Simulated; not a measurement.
## Molecular dynamics of K8Ag3Rh4F24

The input (input.yaml):

```yaml
crystal:
  lattice:
    - [8.930396, 0.0, 0.0]
    - [0.0, 8.930396, 0.0]
    - [0.0, 0.0, 8.930396]
  atoms:
    - { symbol: K, position: [0.23685502, 0.33663691, 0.24310601] }
    - { symbol: K, position: [0.73480885, 0.78893566, 0.74086858] }
    - { symbol: Ag, position: [0.50932917, 0.49754841, 0.51240716] }
    - { symbol: Rh, position: [0.01457464, 0.01217294, 0.00436809] }
    - { symbol: F, position: [0.5122733, 0.52242506, 0.23468851] }
    - { symbol: F, position: [0.76281594, 0.50127479, 0.45425595] }
    - { symbol: F, position: [0.50687014, 0.48381999, 0.80384939] }
    - { symbol: F, position: [0.49124128, 0.22584547, 0.46687266] }
    - { symbol: F, position: [0.5209918, 0.78624042, 0.54715544] }
    - { symbol: F, position: [0.19436175, 0.53407846, 0.5134626] }
    - { symbol: K, position: [0.75089665, 0.75119122, 0.28380746] }
    - { symbol: K, position: [0.24098099, 0.24760674, 0.79721932] }
    - { symbol: Ag, position: [0.00427898, 0.01360113, 0.48539628] }
    - { symbol: Rh, position: [0.49777919, 0.51113384, 0.01352301] }
    - { symbol: F, position: [0.01689949, -0.05214702, 0.20904565] }
    - { symbol: F, position: [0.28595124, -0.01963632, 0.48603746] }
    - { symbol: F, position: [0.01105684, 0.06238977, 0.79453126] }
    - { symbol: F, position: [-0.02158239, 0.73559086, 0.48387862] }
    - { symbol: F, position: [0.03017707, 0.30189177, 0.47782914] }
    - { symbol: F, position: [0.75219602, 0.03664791, 0.50398894] }
    - { symbol: K, position: [0.77319291, 0.32060229, 0.77613293] }
    - { symbol: K, position: [0.29625927, 0.78287402, 0.2473202] }
    - { symbol: Rh, position: [0.51290121, 0.00343672, 0.50177239] }
    - { symbol: F, position: [-0.0542718, 0.54112671, 0.70551637] }
    - { symbol: F, position: [0.28181076, 0.52488958, 0.03905434] }
    - { symbol: F, position: [0.0154582, 0.51556858, 0.2824087] }
    - { symbol: F, position: [0.09252878, 0.2134827, 0.03970666] }
    - { symbol: F, position: [-0.06574087, 0.81968811, -0.05566333] }
    - { symbol: F, position: [0.71320023, 0.52333412, 0.01161138] }
    - { symbol: K, position: [0.24933073, 0.78423287, 0.7626968] }
    - { symbol: K, position: [0.82767214, 0.25508119, 0.28470866] }
    - { symbol: Ag, position: [0.49604175, 0.00788237, -0.01539888] }
    - { symbol: Rh, position: [-0.01963617, 0.51679194, 0.49182158] }
    - { symbol: F, position: [0.49180892, 0.02093848, 0.7274743] }
    - { symbol: F, position: [0.80241518, 0.06889192, 0.03887939] }
    - { symbol: F, position: [0.51064179, -0.03343377, 0.29491701] }
    - { symbol: F, position: [0.48548913, 0.75229458, 0.00899207] }
    - { symbol: F, position: [0.5121014, 0.2859923, 0.01433537] }
    - { symbol: F, position: [0.24350685, -0.06820135, -0.00606198] }
basis:
  ecutwfc: 420.0
kpoints:
  mp_grid: { grid: [1, 1, 1] }
hamiltonian:
  xc: lda
scf:
  occupations: { method: fermi_dirac, width: 0.05 }
  lower_state_search: "off"
md:
  timestep: 2
  n_steps: 400
  ensemble: nvt_langevin
  temperature: 650.0
  initial_velocities: maxwell_boltzmann
  seed: 436097
  friction: 0.05
```

Run as:

```bash
$ dft run input.yaml --threads 2 --pin off --max-ram 5120MiB --backend cpu --events-out ev --progress --plain --runs-dir out
```

It goes on from the last frame of an earlier run, with new velocities.

Output, in part (step lines):

```
md step     0: t =     0.00 fs  T =   633.3 K  F+E_penalty+E_count = -78516.43897986 eV  E_kin = 3.192722 eV  (17 SCF iters)
md step     1: t =     2.00 fs  T =   569.7 K  F+E_penalty+E_count = -78516.45538044 eV  E_kin = 2.872011 eV  (16 SCF iters)
md step     2: t =     4.00 fs  T =   638.7 K  F+E_penalty+E_count = -78516.43785213 eV  E_kin = 3.219526 eV  (16 SCF iters)
md step     3: t =     6.00 fs  T =   598.2 K  F+E_penalty+E_count = -78516.42707609 eV  E_kin = 3.015561 eV  (16 SCF iters)
md step     4: t =     8.00 fs  T =   670.9 K  F+E_penalty+E_count = -78516.43792062 eV  E_kin = 3.381977 eV  (15 SCF iters)
md step     5: t =    10.00 fs  T =   610.7 K  F+E_penalty+E_count = -78516.43889214 eV  E_kin = 3.078652 eV  (11 SCF iters)
md step     6: t =    12.00 fs  T =   558.5 K  F+E_penalty+E_count = -78516.41582139 eV  E_kin = 2.815271 eV  (13 SCF iters)
md step     7: t =    14.00 fs  T =   498.5 K  F+E_penalty+E_count = -78516.39646704 eV  E_kin = 2.512900 eV  (13 SCF iters)
[... lines left out ...]
```

The steps, from the saved trajectory:

```
time (fs)  T (K)  potential energy less start (eV)
        0    633                             0.000
       26    555                             0.203
       52    538                             0.700
       78    632                             0.277
      104    693                             0.073
      130    731                             0.553
      156    520                             0.630
      182    614                             0.885
      208    742                             1.123
      234    703                             0.640
      260    637                             0.916
      286    681                             0.948
      312    830                             0.156
      338    541                             0.992
      364    678                             0.440
      390    553                             0.687
      416    709                             0.737
      442    589                             1.385
      468    563                             1.154
      494    555                             0.936
      520    651                             0.466
      546    566                             0.366
      572    630                             0.134
      598    733                             0.202
      624    662                             0.458
      650    762                             0.189
      676    689                             1.076
      702    642                             1.625
      728    534                             0.293
      754    683                             0.223
      780    583                             0.241
```

The run went to its last step. A run of 0.8 ps of so small a system gives no equilibrium averages. Limits of this set-up: coarse k mesh, odd electron count without spin, no spin, though dangling bonds at a vacancy may carry it, a small cell, in which the defect meets its images.

Mean squared displacements from the first frame to the last, about the centre of mass: K 0.29 Å², Ag 0.14 Å², Rh 0.06 Å², F 0.35 Å².

Last frame:

```xyz
39
Lattice="8.9304 0.0000 0.0000 0.0000 8.9304 0.0000 0.0000 0.0000 8.9304" Properties=species:S:1:pos:R:3
K 2.093 2.610 2.232
K 6.620 6.576 6.502
Ag 4.527 4.350 4.383
Rh 0.015 0.297 -0.207
F 4.332 3.926 1.905
F 7.044 4.803 3.480
F 5.030 4.594 6.994
F 4.682 1.950 4.237
F 4.782 6.962 4.652
F 1.699 4.146 4.880
K 6.446 6.444 1.644
K 2.166 2.185 6.777
Ag -0.305 0.029 4.020
Rh 4.591 4.253 -0.029
F 0.393 -0.306 1.645
F 2.668 -0.354 4.143
F -0.105 0.869 6.825
F 0.188 6.540 4.298
F -0.310 2.578 3.878
F 6.609 0.329 4.931
K 6.628 2.256 6.679
K 2.570 7.017 2.243
Rh 4.614 0.079 4.454
F -0.869 4.431 5.981
F 2.736 4.101 -0.314
F 1.021 4.885 2.477
F -0.126 2.184 0.101
F 0.021 7.249 -0.680
F 6.562 4.391 0.037
K 1.935 6.388 6.543
K 6.682 2.174 1.858
Ag 4.466 0.141 0.197
Rh -0.111 4.588 4.140
F 4.412 0.341 6.435
F 6.960 0.163 0.044
F 4.902 -0.021 2.551
F 4.341 6.149 -0.019
F 4.924 2.211 -0.131
F 1.950 0.153 -0.242
```

Time of the run: 30 min on 2 threads of Intel(R) Xeon(R) Platinum 8488C (Sapphire Rapids) (shared host), peak memory 0.89 GiB.
